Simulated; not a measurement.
# [ICl4]-: a spread of methods and bases

How do the results and run time of [ICl4]- respond when the settings are drawn wide?

The runs use an electronic-structure code, Gaussian basis; the settings change from run to run.

**1. The molecule**

The geometry comes from an earlier relaxation with PBE-D4/def2-SVPD; it is a stationary point. I takes a core potential in def2 sets; no spin-orbit term is included.

5 atoms, charge -1, spin multiplicity 1.

Atoms are counted from 1 here; the program's logs count them from 0.

Bond lengths: I1–Cl2 2.573 Å, I1–Cl3 2.573 Å, I1–Cl4 2.573 Å, I1–Cl5 2.573 Å. Angles: Cl2–I1–Cl3 90.0°, Cl2–I1–Cl4 180.0°, Cl2–I1–Cl5 90.0°, Cl3–I1–Cl4 90.0°, Cl3–I1–Cl5 180.0°, Cl4–I1–Cl5 90.0°.

As a file:

```xyz
5
charge -1, multiplicity 1
I     0.0001   -0.0001    0.0000
Cl    2.5732   -0.0276    0.0036
Cl    0.0275    2.5731    0.0084
Cl   -2.5731    0.0278   -0.0036
Cl   -0.0278   -2.5732   -0.0085
```

**2. SVWN5/def2-mTZVPP**

Options: charge 0, multiplicity 2, finite nuclei.

The input, in.yaml:

```yaml
crystal:
  periodic: [false, false, false]
  atoms:
    - {symbol: I, position_ang: [0.000071, -0.000056, 0.000012]}
    - {symbol: Cl, position_ang: [2.573248, -0.027630, 0.003573]}
    - {symbol: Cl, position_ang: [0.027531, 2.573087, 0.008449]}
    - {symbol: Cl, position_ang: [-2.573057, 0.027803, -0.003572]}
    - {symbol: Cl, position_ang: [-0.027802, -2.573205, -0.008462]}
basis:
  gaussian: {orbitals: def2-mTZVPP, nuclear_model: gaussian}
magnetization: {spin_polarized: true, initial_magnetization: 1}
hamiltonian: {xc: {name: SVWN5}}
scf: {omitted_lower_state_checks: [starts]}
output: {forces: true}
```

On the command line:

```
$ dft run in.yaml --threads 4 --pin off --events-out ev --progress --plain --max-ram 3916MiB
```

Log:

```text
Functional definition: SVWN5
  name "SVWN5"
  cite "Dirac, Proc. Camb. Phil. Soc. 26, 376 (1930) doi:10.1017/S0305004100016108"
  cite "Slater, Phys. Rev. 81, 385 (1951) doi:10.1103/PhysRev.81.385"
  cite "Vosko, Wilk & Nusair, Can. J. Phys. 58, 1200 (1980) doi:10.1139/p80-159"
  exchange = slater_x
  correlation = vwn5_c
these checks for a lower state are left out or cut short: starts
1361 factors; their error is unknown
mean field evaluation 1: about -58009.6912 eV, gradient 3.3e1 eV
mean field evaluation 2: about -57971.0749 eV, gradient 9.2e1 eV
mean field evaluation 4: about -58016.8545 eV, gradient 3.1e0 eV
mean field evaluation 8: about -58016.9101 eV, gradient 2.7e-1 eV
mean field evaluation 16: about -58016.8994 eV, gradient 6.4e-5 eV
mean field -58016.89944210 eV, -2132.0817292303 hartree, gradient 2.1e-5 eV, S^2 0.750347; 0 other end points of the search recorded, 0 dependent functions left out
the calculation of the forces begins
reference -58016.89948023 eV, -2132.0817306314 hartree; 47, 46 occupied and 97, 98 virtual orbitals, 1361 factors
Total energy: -58016.89948023 eV, -2132.0817306314 hartree
Atom 0 at     0.000071    -0.000056     0.000012 Å, force    -0.000261     0.000278    -0.000039 eV/Å
Atom 1 at     2.573248    -0.027630     0.003573 Å, force    -0.971267     0.010315    -0.001341 eV/Å
Atom 2 at     0.027531     2.573087     0.008449 Å, force    -0.010160    -0.971129    -0.003179 eV/Å
Atom 3 at    -2.573057     0.027803    -0.003572 Å, force     0.971020    -0.010661     0.001355 eV/Å
Atom 4 at    -0.027802    -2.573205    -0.008462 Å, force     0.010668     0.971197     0.003204 eV/Å
Dipole moment:     0.000004    -0.000021     0.000008 e Å
Checks for a lower state left out: starts
```

Run time: 1.6 s. Hardware: 4 threads of Arm Neoverse V2, shared host.

Largest force 0.971 eV/Å, dipole 0.00 D, ⟨S²⟩ 0.750.

**3. B97/def2-mTZVPP**

Set apart from the defaults: atoms shaken by 0.15 Å.

The input, in.yaml:

```yaml
crystal:
  periodic: [false, false, false]
  atoms:
    - {symbol: I, position_ang: [0.092699, 0.099929, -0.001368]}
    - {symbol: Cl, position_ang: [2.196239, -0.105846, -0.125817]}
    - {symbol: Cl, position_ang: [-0.090062, 2.671859, 0.233448]}
    - {symbol: Cl, position_ang: [-2.515715, -0.042542, 0.131587]}
    - {symbol: Cl, position_ang: [-0.155429, -2.258827, 0.129928]}
basis:
  gaussian: {orbitals: def2-mTZVPP}
total_charge: -1
hamiltonian: {xc: {name: B97}}
output: {forces: true}
```

Launched as before.

Log, cut to the lines that bear on the results:

```text
Functional definition: B97
  name "B97"
  cite "Becke, J. Chem. Phys. 107, 8554 (1997) doi:10.1063/1.475007"
[...]
      + integral(e_c_pw_opposite_spin*poly(b97_u_opposite, cos0, cos1, cos2))
1298 factors; integrals over basis functions are off by at most 2.3e-4 eV
[...]
mean field -58186.46673849 eV, -2138.3132124357 hartree, gradient 1.6e-5 eV, S^2 0.000000; 0 other end points of the search recorded, 0 dependent functions left out
[...]
reference -58186.46676069 eV, -2138.3132132515 hartree; 47, 47 occupied and 97, 97 virtual orbitals, 1298 factors
Total energy: -58186.46676069 eV, -2138.3132132515 hartree
Atom 0 at     0.092699     0.099929    -0.001368 Å, force    -8.024268     2.053346     0.769496 eV/Å
Atom 1 at     2.196239    -0.105846    -0.125817 Å, force     8.112440    -0.506710    -0.518952 eV/Å
Atom 2 at    -0.090062     2.671859     0.233448 Å, force     0.292750     0.465297    -0.150997 eV/Å
Atom 3 at    -2.515715    -0.042542     0.131587 Å, force    -0.515312     0.215346    -0.020180 eV/Å
Atom 4 at    -0.155429    -2.258827     0.129928 Å, force     0.134391    -2.227278    -0.079367 eV/Å
Dipole moment:     0.898372    -0.330866    -0.117506 e Å
```

It took 4.9 s on 4 threads of Arm Neoverse V2, shared host.

Largest force 8.318 eV/Å.

**4. wB97M-V/def2-mTZVP**

Options: the search for lower states set to full.

The input, in.yaml:

```yaml
crystal:
  periodic: [false, false, false]
  atoms:
    - {symbol: I, position_ang: [0.000071, -0.000056, 0.000012]}
    - {symbol: Cl, position_ang: [2.573248, -0.027630, 0.003573]}
    - {symbol: Cl, position_ang: [0.027531, 2.573087, 0.008449]}
    - {symbol: Cl, position_ang: [-2.573057, 0.027803, -0.003572]}
    - {symbol: Cl, position_ang: [-0.027802, -2.573205, -0.008462]}
basis:
  gaussian: {orbitals: def2-mTZVP}
total_charge: -1
hamiltonian: {xc: {name: wB97M-V}}
scf: {lower_state_search: full}
```

Launched as before.

Log, cut to the lines that bear on the results:

```text
Functional definition: wB97M-V
  name "wB97M-V"
  cite "Mardirossian & Head-Gordon, J. Chem. Phys. 144, 214110 (2016) doi:10.1063/1.4952647"
  cite "Becke, J. Chem. Phys. 107, 8554 (1997) doi:10.1063/1.475007"
  cite "Vydrov & Van Voorhis, J. Chem. Phys. 133, 244103 (2010) doi:10.1063/1.3521275"
  # Of w^i u^j: cxij and so on, Table III.
[...]
  gx(w, u) = 1 - cx + cx01*u + cx10*w
  gss(w, u) = css00 + css04*u^4 + css10*w + css20*w^2 + css43*w^4*u^3
  gos(w, u) = cos00 + cos10*w + (cos20 + cos21*u)*w^2 + (cos60 + cos61*u)*w^6
[...]
      + integral(e_c_pw_mod_opposite_spin*gos(b97_w_opposite, b97_u_opposite)) + vv10(b, c)
1074 factors; integrals over basis functions are off by at most 2.2e-4 eV
275 factors; integrals over basis functions are off by at most 1.4e-5 eV
[...]
mean field -58190.32842501 eV, -2138.4551267980 hartree, gradient 1.0e-5 eV, S^2 0.000000; 0 other end points of the search recorded, 0 dependent functions left out
reference -58190.32846879 eV, -2138.4551284068 hartree; 47, 47 occupied and 77, 77 virtual orbitals, 1074 factors
Total energy: -58190.32846879 eV, -2138.4551284068 hartree
```

Wall time 7.5 s (4 threads of Arm Neoverse V2, shared host).

**5. All runs side by side**

```tsv
level	charge	multiplicity	geometry	functions	energy (eV)	time
SVWN5/def2-mTZVPP	0	2	relaxed	144	-58016.899	1.6 s
B97/def2-mTZVPP	-1	1	shaken	144	-58186.467	4.9 s
wB97M-V/def2-mTZVP	-1	1	relaxed	124	-58190.328	7.5 s
```

**6. Summary of results**

```
quantity                      value
    runs                          3
quickest   SVWN5/def2-mTZVPP, 1.6 s
 slowest  wB97M-V/def2-mTZVP, 7.5 s
```

In words: The runs differ in state or geometry as well as level, so their energies can't be set against each other. wB97M-V/def2-mTZVP took 5 times as long as SVWN5/def2-mTZVPP. The jobs differ in tasks and options as well as level.
